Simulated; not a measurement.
# SrO: ab initio molecular dynamics

This session takes SrO and sets out to follow short trajectories in a supercell.

Computed with an electronic-structure code (DFT PBE, scalar-relativistic, plane waves, PAW, unless a step's input says otherwise).

## 1. The starting structure

It takes space group P6_3mc (No. 186, hexagonal). The conventional cell has a = 4.275 Å, b = 4.275 Å, c = 5.156 Å, α = 90.00°, β = 90.00°, γ = 120.00°. Around Sr (site symmetry 3m) lie 5 O at 2.47 to 2.58 Å. O (site symmetry 3m) is surrounded by 5 Sr at 2.47 to 2.58 Å.

Coordinates:

```cif
data_structure
_symmetry_space_group_name_H-M 'P 1'
_symmetry_Int_Tables_number 1
_cell_length_a 4.2755
_cell_length_b 4.2755
_cell_length_c 5.1556
_cell_angle_alpha 90.000
_cell_angle_beta 90.000
_cell_angle_gamma 120.000
_cell_volume 81.62
loop_
_atom_site_label
_atom_site_type_symbol
_atom_site_fract_x
_atom_site_fract_y
_atom_site_fract_z
_atom_site_occupancy
Sr1 Sr 0.33333 0.66667 0.93813 1
Sr2 Sr 0.66667 0.33333 0.43813 1
O1 O 0.33333 0.66667 0.43687 1
O2 O 0.66667 0.33333 0.93687 1
```

The structure comes from the Materials Project (structure only).

## 2. Quick check of gap, pressure and forces

File input.yaml:

```yaml
crystal:
  lattice:
    - [4.2754662656, 0.0, 0.0]
    - [-2.1377331328, 3.702662399, 0.0]
    - [0.0, 0.0, 5.15559499]
  atoms:
    - { symbol: Sr, position: [0.33333333, 0.66666667, 0.9381277] }
    - { symbol: Sr, position: [0.66666667, 0.33333333, 0.4381277] }
    - { symbol: O, position: [0.33333333, 0.66666667, 0.4368723] }
    - { symbol: O, position: [0.66666667, 0.33333333, 0.9368723] }
basis:
  ecutwfc: 420
kpoints:
  mp_grid: { grid: [6, 6, 4] }
hamiltonian:
  xc: pbe
scf:
  occupations: { method: gaussian, width: 0.1 }
output:
  forces: true
  stress: true
  eigenvalues: true
```

Started as:

```bash
$ dft run input.yaml --threads 4 --pin off --max-ram 5120MiB --backend cpu --events-out ev --progress --plain --runs-dir out
```

Output (excerpt; [...] marks lines left out):

```text
Warning: RAYON_NUM_THREADS=4 ignored (pool sized by the plan → 4); use --threads N
[...]
Pseudopotentials: kind: paw
Pseudopotential: Sr, paw, valence charge 10, recommended cutoff 420 eV (normal), Sr.paw
Pseudopotential: O, paw, valence charge 6, recommended cutoff 420 eV (normal), O.paw
Functional definition: PBE
[...]
Crystal: 4 atoms, lattice volume = 81.616 Å³
Basis set: ecut = 420 eV, 1607 PW (Γ), exchange–correlation on 60×60×72 points (8 copies of the dense FFT grid, shifted against one another)
Bands: 20, of which v1, the nominal top of the filled ones, is band 16 counted from 1 (15 counted from 0)
Symmetry: 12 space group operations
Space group: P63mc (ITA 186), of the structure as read, at distance tolerance 4.3e-5 Å
k-points: 21 of 144 (time reversal used)
[...]
SCF iter   1: F=—  HF=-8229.050985 eV  |F-HF|=—  |Δ(HF+E_count)|=         —  Δρ=1.15e-3  dr2=1.17e-3  ethr=1.77e-3  ⟨swp⟩=8.8  Hψ=2718  notcnv=0
[...]
SCF iter   6: F=-8229.051484 eV  HF=-8229.051484 eV  |F-HF|=1.11e-7  |Δ(HF+E_count)|=   2.09e-6  Δρ=6.18e-6  dr2=4.11e-8  ethr=3.13e-10  ⟨swp⟩=6.1  Hψ=2537  notcnv=0
[...]
SCF converged after 6 iterations
Free energy (F): -8229.051484 eV
[...]
E sigma→0 (E₀):  -8229.051484 eV
Fermi energy:    7.309304 eV
[...]
--- Forces (eV/Å), atoms counted from 1 ---
  atom   1  Sr     0.00000000    -0.00000000    -0.01304699
  atom   2  Sr     0.00000000     0.00000000    -0.01304699
  atom   3  O      0.00000000    -0.00000000     0.01305087
  atom   4  O      0.00000000     0.00000000     0.01305087
[...]
--- Stress (GPa, compression-positive) ---
        0.797179      -0.000000       0.000000
       -0.000000       0.797179       0.000000
        0.000000       0.000000       1.101226
  P = ⅓ Tr σ = 0.8985 GPa (8.985 kbar)
--- Band table (eV; the first three rows and the last of 21) ---
  k-point 0: bands = ["-26.3543", "-26.1890", "-9.0217", "-9.0182", "-8.8867", "-8.4947", "-8.4947", "-8.2007", "-8.2007", "-8.0111", "4.9583", "4.9583", "5.1223", "5.1223", "5.6737", "5.9865", "8.6321", "12.1362", "12.1362", "13.1176"]
[...]
```

Wall time 0.57 s (4 threads of an x86-64 CPU, shared host); peak memory 0.5 GiB.

The cell is taken as given, not relaxed at this level.

## 3. Reference: the perfect supercell

File input.yaml:

```yaml
crystal:
  lattice:
    - [2.1377331328, 3.702662399, 5.15559499]
    - [2.1377331328, 3.702662399, -5.15559499]
    - [-6.4131993984, 3.702662399, 0.0]
  atoms:
    - { symbol: Sr, position: [0.71906385, 0.78093615, 0.1666666667] }
    - { symbol: Sr, position: [0.96906385, 0.03093615, 0.6666666667] }
    - { symbol: Sr, position: [0.21906385, 0.28093615, 0.1666666667] }
    - { symbol: Sr, position: [0.46906385, 0.53093615, 0.6666666667] }
    - { symbol: Sr, position: [0.46906385, 0.03093615, 0.8333333333] }
    - { symbol: Sr, position: [0.71906385, 0.28093615, 0.3333333333] }
    - { symbol: Sr, position: [0.96906385, 0.53093615, 0.8333333333] }
    - { symbol: Sr, position: [0.21906385, 0.78093615, 0.3333333333] }
    - { symbol: O, position: [0.46843615, 0.03156385, 0.1666666667] }
    - { symbol: O, position: [0.71843615, 0.28156385, 0.6666666667] }
    - { symbol: O, position: [0.96843615, 0.53156385, 0.1666666667] }
    - { symbol: O, position: [0.21843615, 0.78156385, 0.6666666667] }
    - { symbol: O, position: [0.71843615, 0.78156385, 0.8333333333] }
    - { symbol: O, position: [0.96843615, 0.03156385, 0.3333333333] }
    - { symbol: O, position: [0.21843615, 0.28156385, 0.8333333333] }
    - { symbol: O, position: [0.46843615, 0.53156385, 0.3333333333] }
  symmetry: { detect: false }
basis:
  ecutwfc: 420
kpoints:
  mp_grid: { grid: [2, 2, 2], shift: [0.5, 0.5, 0.5] }
hamiltonian:
  xc: pbe
scf:
  occupations: { method: gaussian, width: 0.1 }
output:
  forces: true
  stress: true
  eigenvalues: true
```

Started as:

```bash
$ dft run input.yaml --threads 4 --pin off --max-ram 5120MiB --backend cpu --events-out ev --progress --plain --runs-dir out
```

Output (excerpt; [...] marks lines left out):

```text
Warning: RAYON_NUM_THREADS=4 ignored (pool sized by the plan → 4); use --threads N
[...]
[... 4 set-up lines as earlier in the session ...]
[...]
Crystal: 16 atoms, lattice volume = 326.465 Å³
Basis set: ecut = 420 eV, 6431 PW (Γ), exchange–correlation on 90×90×100 points (8 copies of the dense FFT grid, shifted against one another)
Bands: 80, of which v1, the nominal top of the filled ones, is band 64 counted from 1 (63 counted from 0)
Symmetry: 1 space group operations
k-points: 4 of 8 (time reversal used)
[...]
SCF iter   1: F=—  HF=-32916.199889 eV  |F-HF|=—  |Δ(HF+E_count)|=         —  Δρ=1.33e-3  dr2=6.41e-3  ethr=1.77e-3  ⟨swp⟩=14.2  Hψ=2012  notcnv=0  defer=4
[...]
SCF iter   8: F=-32916.209085 eV  HF=-32916.209085 eV  |F-HF|=7.85e-8  |Δ(HF+E_count)|=   1.32e-8  Δρ=5.58e-6  dr2=9.46e-8  ethr=7.81e-11  ⟨swp⟩=12.0  Hψ=1408  notcnv=0
[...]
SCF converged after 8 iterations
Free energy (F): -32916.209085 eV
[...]
E sigma→0 (E₀):  -32916.209085 eV
Fermi energy:    7.713047 eV
[...]
--- Forces (eV/Å), atoms counted from 1 ---
  atom   1  Sr     0.00060371    -0.00033998    -0.01308588
  atom   2  Sr     0.00053821    -0.00042890    -0.01303308
  atom   3  Sr     0.00048927    -0.00029181    -0.01299233
  atom   4  Sr     0.00063045    -0.00024580    -0.01304274
  atom   5  Sr    -0.00056937     0.00032166    -0.01295873
  atom   6  Sr    -0.00062059     0.00029226    -0.01303415
  atom   7  Sr    -0.00050298     0.00029759    -0.01312397
  atom   8  Sr    -0.00056836     0.00039494    -0.01304680
[...]
--- Stress (GPa, compression-positive) ---
        0.788685       0.012351      -0.000000
        0.012351       0.802949      -0.000000
       -0.000000      -0.000000       1.107708
  P = ⅓ Tr σ = 0.8998 GPa (8.998 kbar)
--- Band table (eV) ---
[...]
```

Run time: 1.9 s. Hardware: 4 threads of an x86-64 CPU, shared host; peak memory 0.84 GiB.

## 4. Molecular dynamics, 1200 K

60 steps of 4 fs with no thermostat (constant energy), velocities drawn for 1200 K, at 1.04 times the reference volume.

input.yaml, as its differences from that of step 3:

```diff
@@ -2,5 +2,5 @@
   lattice:
-    - [2.1377331328, 3.702662399, 5.15559499]
-    - [2.1377331328, 3.702662399, -5.15559499]
-    - [-6.4131993984, 3.702662399, 0.0]
+    - [2.1658644263, 3.7513872287, 5.2234395464]
+    - [2.1658644263, 3.7513872287, -5.2234395464]
+    - [-6.497593279, 3.7513872287, 0.0]
   atoms:
@@ -22,3 +22,2 @@
     - { symbol: O, position: [0.46843615, 0.53156385, 0.3333333333] }
-  symmetry: { detect: false }
 basis:
@@ -30,3 +29,5 @@
 scf:
-  occupations: { method: gaussian, width: 0.1 }
+  occupations: { method: fermi_dirac, width: 0.1034 }
+  lower_state_search: "off"
+  convergence: { dr2_threshold: 1.0e-07 }
 output:
@@ -34,2 +35,8 @@
   stress: true
-  eigenvalues: true
+md:
+  timestep: 4.0
+  n_steps: 60
+  ensemble: nve
+  temperature: 1200.0
+  initial_velocities: maxwell_boltzmann
+  seed: 29905
```

Started as:

```bash
$ dft run input.yaml --threads 4 --pin off --max-ram 5120MiB --backend cpu --events-out ev --progress --plain --runs-dir out
```

Output (excerpt; [...] marks lines left out):

```text
Warning: md: disabling space-group detection — thermal motion breaks the input geometry's symmetry, so no spatial operation reduces the k-mesh or symmetrises the density; time reversal is kept, so that k and −k are solved as one point where they differ and the mesh holds both, and exact [...]
Warning: output.stress: scf.convergence.dr2_threshold = 1e-7 eV (the SCF's general default) is looser than the 1.6e-9 eV advised for a printed stress (1e-10 eV for each atom of the cell: 16). What an SCF threshold leaves in a stress goes as its square root, and in the free energy as the [...]
Warning: RAYON_NUM_THREADS=4 ignored (pool sized by the plan → 4); use --threads N
[...]
[... 4 set-up lines as earlier in the session ...]
[...]
Crystal: 16 atoms, lattice volume = 339.523 Å³
Basis set: ecut = 420 eV, 6655 PW (Γ), exchange–correlation on 96×96×108 points (8 copies of the dense FFT grid, shifted against one another)
Bands: 80, of which v1, the nominal top of the filled ones, is band 64 counted from 1 (63 counted from 0)
[... 1 set-up line as earlier in the session ...]
k-points: 4 of 8 (time reversal used)
[...]
SCF iter   1: F=—  HF=-32916.165169 eV  |F-HF|=—  |Δ(HF+E_count)|=         —  Δρ=1.58e-3  dr2=1.07e-2  ethr=1.77e-3  ⟨swp⟩=14.5  Hψ=2106  notcnv=0  defer=6
[...]
md step     0: t =     0.00 fs  T =  1200.0 K  F+E_penalty+E_count = -32916.17193354 eV  E_kin = 2.326680 eV  conserved = -32913.84525356 eV  P_inst = -0.9445 GPa  (8 SCF iters)
[...]
md step     2: t =     8.00 fs  T =  1060.7 K  F+E_penalty+E_count = -32915.89789890 eV  E_kin = 2.056511 eV  conserved = -32913.84138764 eV  P_inst = -0.7135 GPa  (8 SCF iters)
[...]
md step     4: t =    16.00 fs  T =   749.8 K  F+E_penalty+E_count = -32915.28841663 eV  E_kin = 1.453866 eV  conserved = -32913.83455057 eV  P_inst = -0.1893 GPa  (8 SCF iters)
[...]
md step     6: t =    24.00 fs  T =   477.5 K  F+E_penalty+E_count = -32914.75614334 eV  E_kin = 0.925808 eV  conserved = -32913.83033556 eV  P_inst = 0.2930 GPa  (5 SCF iters)
md step     7: t =    28.00 fs  T =   403.3 K  F+E_penalty+E_count = -32914.61250283 eV  E_kin = 0.781920 eV  conserved = -32913.83058247 eV  P_inst = 0.4255 GPa  (5 SCF iters)
md step     8: t =    32.00 fs  T =   372.9 K  F+E_penalty+E_count = -32914.55500490 eV  E_kin = 0.722986 eV  conserved = -32913.83201841 eV  P_inst = 0.4645 GPa  (4 SCF iters)
```

## 5. The output, continued: dynamics (nve) at 1200 K, volume x 1.04

Output, continued (excerpt; [...] marks lines left out):

```text
md step     9: t =    36.00 fs  T =   375.6 K  F+E_penalty+E_count = -32914.56201100 eV  E_kin = 0.728271 eV  conserved = -32913.83374048 eV  P_inst = 0.4143 GPa  (5 SCF iters)
[...]
md step    22: t =    88.00 fs  T =   479.3 K  F+E_penalty+E_count = -32914.76369106 eV  E_kin = 0.929219 eV  conserved = -32913.83447216 eV  P_inst = -0.3801 GPa  (5 SCF iters)
[...]
md step    35: t =   140.00 fs  T =   776.2 K  F+E_penalty+E_count = -32915.34354984 eV  E_kin = 1.504909 eV  conserved = -32913.83864133 eV  P_inst = -0.6348 GPa  (5 SCF iters)
[...]
md step    48: t =   192.00 fs  T =   553.9 K  F+E_penalty+E_count = -32914.91065153 eV  E_kin = 1.074001 eV  conserved = -32913.83665068 eV  P_inst = -0.9509 GPa  (5 SCF iters)
[...]
E sigma→0 (E₀):  -32915.073796 eV
Entropy (-TS):   -0.000000 eV (-0.000 meV/atom)
Fermi energy:    7.341366 eV
[...]
--- Forces (eV/Å), atoms counted from 1 ---
  atom   1  Sr    -0.10320280    -0.07080102    -0.04084175
  atom   2  Sr     0.01683548     0.60419890    -0.58798658
  atom   3  Sr     0.07282461    -0.08702671    -0.88150055
  atom   4  Sr    -0.28406827    -0.29241953    -1.32926087
  atom   5  Sr    -0.19124296    -1.51509139     0.09016126
  atom   6  Sr     0.07041067     0.34047267     0.56320821
  atom   7  Sr    -0.37438217     0.03072858     0.49021523
  atom   8  Sr    -0.83385420    -0.35567792     0.57456982
[...]
--- Stress (GPa, compression-positive) ---
       -0.132535       0.472804      -0.234740
        0.472804      -1.137380      -0.144687
       -0.234740      -0.144687       0.538829
  P = ⅓ Tr σ = -0.2437 GPa (-2.437 kbar)
--- MD trajectory: 60 steps, t = 0.0 → 240.0 fs ---
  final state: T = 638.8 K   F+E_penalty+E_count = -32915.07379584 eV   E_kin = 1.238659 eV
  conserved energy: peak-to-peak 1.492e-2 eV (9.324e-4 eV/atom) over 240.0 fs
```

It took 91 s on 4 threads of an x86-64 CPU, shared host; peak memory 0.91 GiB.

## 6. Along the run

Every 3 steps (energy changes from step 0; pressure with its kinetic part):

| time (fs) | T (K) | potential (meV/atom) | conserved (meV/atom) | pressure (GPa) |
| --- | --- | --- | --- | --- |
| 0.0 | 1200 | 0.0 | 0.00 | -0.9 |
| 12.0 | 914 | 35.1 | 0.45 | -0.5 |
| 24.0 | 478 | 88.5 | 0.93 | 0.3 |
| 36.0 | 376 | 100.6 | 0.72 | 0.4 |
| 48.0 | 460 | 90.2 | 0.55 | -0.1 |
| 60.0 | 514 | 83.7 | 0.50 | -0.7 |
| 72.0 | 485 | 87.3 | 0.62 | -0.8 |
| 84.0 | 468 | 89.4 | 0.68 | -0.5 |
| 96.0 | 528 | 82.1 | 0.67 | -0.2 |
| 108.0 | 662 | 65.8 | 0.64 | -0.2 |
| 120.0 | 822 | 46.3 | 0.50 | -0.5 |
| 132.0 | 867 | 40.8 | 0.40 | -0.7 |
| 144.0 | 696 | 61.6 | 0.48 | -0.6 |
| 156.0 | 440 | 92.9 | 0.80 | -0.2 |
| 168.0 | 387 | 99.2 | 0.69 | -0.2 |
| 180.0 | 471 | 88.9 | 0.60 | -0.6 |
| 192.0 | 554 | 78.8 | 0.54 | -1.0 |
| 204.0 | 567 | 77.3 | 0.58 | -1.0 |
| 216.0 | 554 | 79.0 | 0.66 | -0.7 |
| 228.0 | 583 | 75.4 | 0.63 | -0.2 |
| 240.0 | 639 | 68.6 | 0.63 | 0.2 |

Frames as positions (Å) and forces (eV/Å):

```xyz
16
Lattice="2.166 3.751 5.223 2.166 3.751 -5.223 -6.498 3.751 0.000" Properties=species:S:1:pos:R:3:forces:R:3 pbc="T T T" time_fs=160.0 T_K=396
Sr    2.081    5.935   -0.297    0.095    1.041    0.193
Sr   -1.933    6.356    4.801   -1.019    0.174    1.194
Sr   -0.035    2.419   -0.395    0.340   -0.246    0.538
Sr   -2.282    6.434   -0.395    1.361   -0.341    0.876
Sr   -4.377    5.101    2.357    0.256    0.278   -0.508
Sr   -0.107    4.989    2.345    0.159   -0.836   -0.560
Sr   -1.917    8.867    2.373   -0.744   -0.356   -0.787
Sr   -0.142    4.919   -3.003    0.514   -0.091    0.120
O    -0.269    2.376    2.173    0.725    0.376    0.617
O    -2.064    6.495    2.481    0.179   -0.860   -0.680
O     2.500    6.046    2.258   -1.909    0.637    0.117
O    -2.154    6.405   -2.870    0.693    0.234   -0.068
O    -2.201    8.860   -0.339    0.419   -0.120   -0.181
O     0.065    4.942    4.944   -0.510   -0.353   -0.546
O    -4.099    5.034   -0.134   -0.813    0.125   -0.347
O    -0.186    4.847   -0.284    0.257    0.338    0.022
16
Lattice="2.166 3.751 5.223 2.166 3.751 -5.223 -6.498 3.751 0.000" Properties=species:S:1:pos:R:3:forces:R:3 pbc="T T T" time_fs=240.0 T_K=639
Sr    2.125    6.134   -0.261   -0.103   -0.071   -0.041
Sr   -2.076    6.223    5.055    0.017    0.604   -0.588
Sr   -0.084    2.383   -0.318    0.073   -0.087   -0.882
Sr   -2.096    6.339   -0.280   -0.284   -0.292   -1.329
Sr   -4.311    5.336    2.316   -0.191   -1.515    0.090
Sr   -0.155    4.901    2.164    0.070    0.340    0.563
Sr   -2.065    8.805    2.250   -0.374    0.031    0.490
Sr    0.074    4.940   -2.979   -0.834   -0.356    0.575
O     0.005    2.451    2.284   -0.214    0.256   -0.122
O    -2.312    6.367    2.074    0.973   -0.056    0.594
O     1.845    6.244    2.213    0.562   -0.350    0.109
O    -2.093    6.224   -3.022    0.253    0.565    0.295
O    -2.005    8.781   -0.197   -0.451    0.307   -0.839
O    -0.080    4.774    4.974    0.204    0.461   -0.406
O    -4.356    5.104   -0.578    0.083   -0.078    1.073
O    -0.085    4.832   -0.405    0.218    0.240    0.416
```

Pair distribution functions g(r) over the second half, up to half the cell's height:

| r (Å) | O-Sr | O-O | Sr-Sr |
| --- | --- | --- | --- |
| 2.15 | 0.0 | 0.0 | 0.0 |
| 2.25 | 0.5 | 0.0 | 0.0 |
| 2.35 | 3.0 | 0.0 | 0.0 |
| 2.45 | 7.7 | 0.0 | 0.0 |
| 2.55 | 6.7 | 0.0 | 0.0 |
| 2.65 | 4.7 | 0.0 | 0.0 |
| 2.75 | 2.8 | 0.0 | 0.0 |
| 2.85 | 0.5 | 0.0 | 0.0 |
| 2.95 | 0.2 | 0.0 | 0.0 |
| 3.05 | 0.0 | 0.0 | 0.0 |
| 3.15 | 0.0 | 0.0 | 0.0 |
| 3.25 | 0.0 | 0.1 | 0.1 |

## 7. The last frame on a finer mesh

File input.yaml:

```yaml
crystal:
  lattice:
    - [2.1658644263, 3.7513872287, 5.2234395464]
    - [2.1658644263, 3.7513872287, -5.2234395464]
    - [-6.497593279, 3.7513872287, 0.0]
  atoms:
    - { symbol: Sr, position: [0.7108204312, 0.7608378518, 0.1635022294] }
    - { symbol: Sr, position: [0.9861111763, 0.0183095806, 0.6543546759] }
    - { symbol: Sr, position: [0.2029240069, 0.263731779, 0.1684745276] }
    - { symbol: Sr, position: [0.4858865385, 0.5394740614, 0.6642931087] }
    - { symbol: Sr, position: [0.5063314819, 0.0629628337, 0.8531644248] }
    - { symbol: Sr, position: [0.6880595301, 0.2738231469, 0.344476666] }
    - { symbol: Sr, position: [0.9763569969, 0.5456807447, 0.8251588984] }
    - { symbol: Sr, position: [0.2129435158, 0.7833231109, 0.320708863] }
    - { symbol: O, position: [0.4638996965, 0.0266657195, 0.1627241915] }
    - { symbol: O, position: [0.7016212844, 0.3044957563, 0.6911599808] }
    - { symbol: O, position: [0.9425409818, 0.5188187808, 0.203159808] }
    - { symbol: O, position: [0.2120692912, 0.7905887876, 0.6563584841] }
    - { symbol: O, position: [0.7431355862, 0.780930513, 0.816568347] }
    - { symbol: O, position: [0.9487530735, 0.9964467085, 0.327373809] }
    - { symbol: O, position: [0.2034084732, 0.3141145096, 0.8429179206] }
    - { symbol: O, position: [0.4393811125, 0.5168688317, 0.3318664692] }
basis:
  ecutwfc: 420
kpoints:
  mp_grid: { grid: [4, 4, 4] }
hamiltonian:
  xc: pbe
scf:
  occupations: { method: fermi_dirac, width: 0.1034 }
output:
  forces: true
  stress: true
  eigenvalues: true
  populations: true
```

Started as:

```bash
$ dft run input.yaml --threads 4 --pin off --max-ram 5120MiB --backend cpu --events-out ev --progress --plain --runs-dir out
```

Output (excerpt; [...] marks lines left out):

```text
Warning: RAYON_NUM_THREADS=4 ignored (pool sized by the plan → 4); use --threads N
[...]
[... 4 set-up lines as earlier in the session ...]
[...]
Crystal: 16 atoms, lattice volume = 339.523 Å³
Basis set: ecut = 420 eV, 6655 PW (Γ), exchange–correlation on 96×96×108 points (8 copies of the dense FFT grid, shifted against one another)
Bands: 80, of which v1, the nominal top of the filled ones, is band 64 counted from 1 (63 counted from 0)
[... 1 set-up line as earlier in the session ...]
Space group: P1 (ITA 1), of the structure as read, at distance tolerance 7.0e-5 Å
k-points: 36 of 64 (time reversal used)
[...]
  atom   4  Sr    -0.28498494    -0.29236522    -1.32947252
  atom   5  Sr    -0.18998762    -1.51535522     0.08946857
  atom   6  Sr     0.07118321     0.34044594     0.56327684
  atom   7  Sr    -0.37428779     0.03088372     0.49032273
  atom   8  Sr    -0.83433765    -0.35644537     0.57443913
[...]
--- Stress (GPa, compression-positive) ---
       -0.130530       0.467008      -0.234927
        0.467008      -1.142748      -0.144525
       -0.234927      -0.144525       0.529379
  P = ⅓ Tr σ = -0.2480 GPa (-2.480 kbar)
--- Band table (eV; the first three rows and the last of 36) ---
[...]
--- Löwdin populations: 16 sites ---
  site symbol       q [e]
     0     Sr      8.3359
     1     Sr      8.3329
     2     Sr      8.3369
     3     Sr      8.3311
     4     Sr      8.3312
     5     Sr      8.3372
     6     Sr      8.3229
     7     Sr      8.3264
     8      O      7.3646
     9      O      7.3604
    10      O      7.3327
    11      O      7.3330
    12      O      7.3495
    13      O      7.3466
    14      O      7.3317
    15      O      7.3449
  spilling = 0.020174 (of n_electrons = 128.000000)
```

Run time: 18 s. Hardware: 4 threads of an x86-64 CPU, shared host; peak memory 1.4 GiB.

Per atom:

| atom | Löwdin electrons |
| --- | --- |
| Sr1 | 8.34 |
| Sr2 | 8.33 |
| Sr3 | 8.34 |
| Sr4 | 8.33 |
| Sr5 | 8.33 |
| Sr6 | 8.34 |
| Sr7 | 8.32 |
| Sr8 | 8.33 |
| O9 | 7.36 |
| O10 | 7.36 |
| O11 | 7.33 |
| O12 | 7.33 |
| O13 | 7.35 |
| O14 | 7.35 |
| O15 | 7.33 |
| O16 | 7.34 |

The Löwdin counts miss 2.58 of the 128 electrons, which the atomic orbitals do not span, so they are no charges.

Against the trajectory's mesh the free energy moves by +0.1 meV/atom and the forces by up to 0.002 eV/Å.

## 8. Results

| quantity | value |
| --- | --- |
| mean temperature, second half (1200 K run) | 590 K, spread 143 K |
| mean pressure, second half (1200 K run) | -0.5 GPa |
| mean potential energy above the perfect cell (1200 K run) | 77 meV/atom |
| mean square move, first to last frame (1200 K run) | O 0.05, Sr 0.04 Å² |
| largest change of the conserved energy (1200 K run) | 0.93 meV/atom |

What this shows: Over the second half of the 1200 K run the temperature averages 590 K, with a standard deviation of 143 K; without a thermostat part of the starting kinetic energy has gone into potential energy. The conserved energy moves by 0.93 meV/atom, 0.6 % of the kinetic energy at the starting temperature, which is small. Among the stored frames no atom gets farther than 0.4 Å from its first place (drift of the whole removed), against a shortest distance of 2.50 Å, so within this short run the atoms stay near their sites. The time step is on the long side for these atoms. The coarse mesh of the trajectory leaves force errors of up to 0.00 eV/Å.
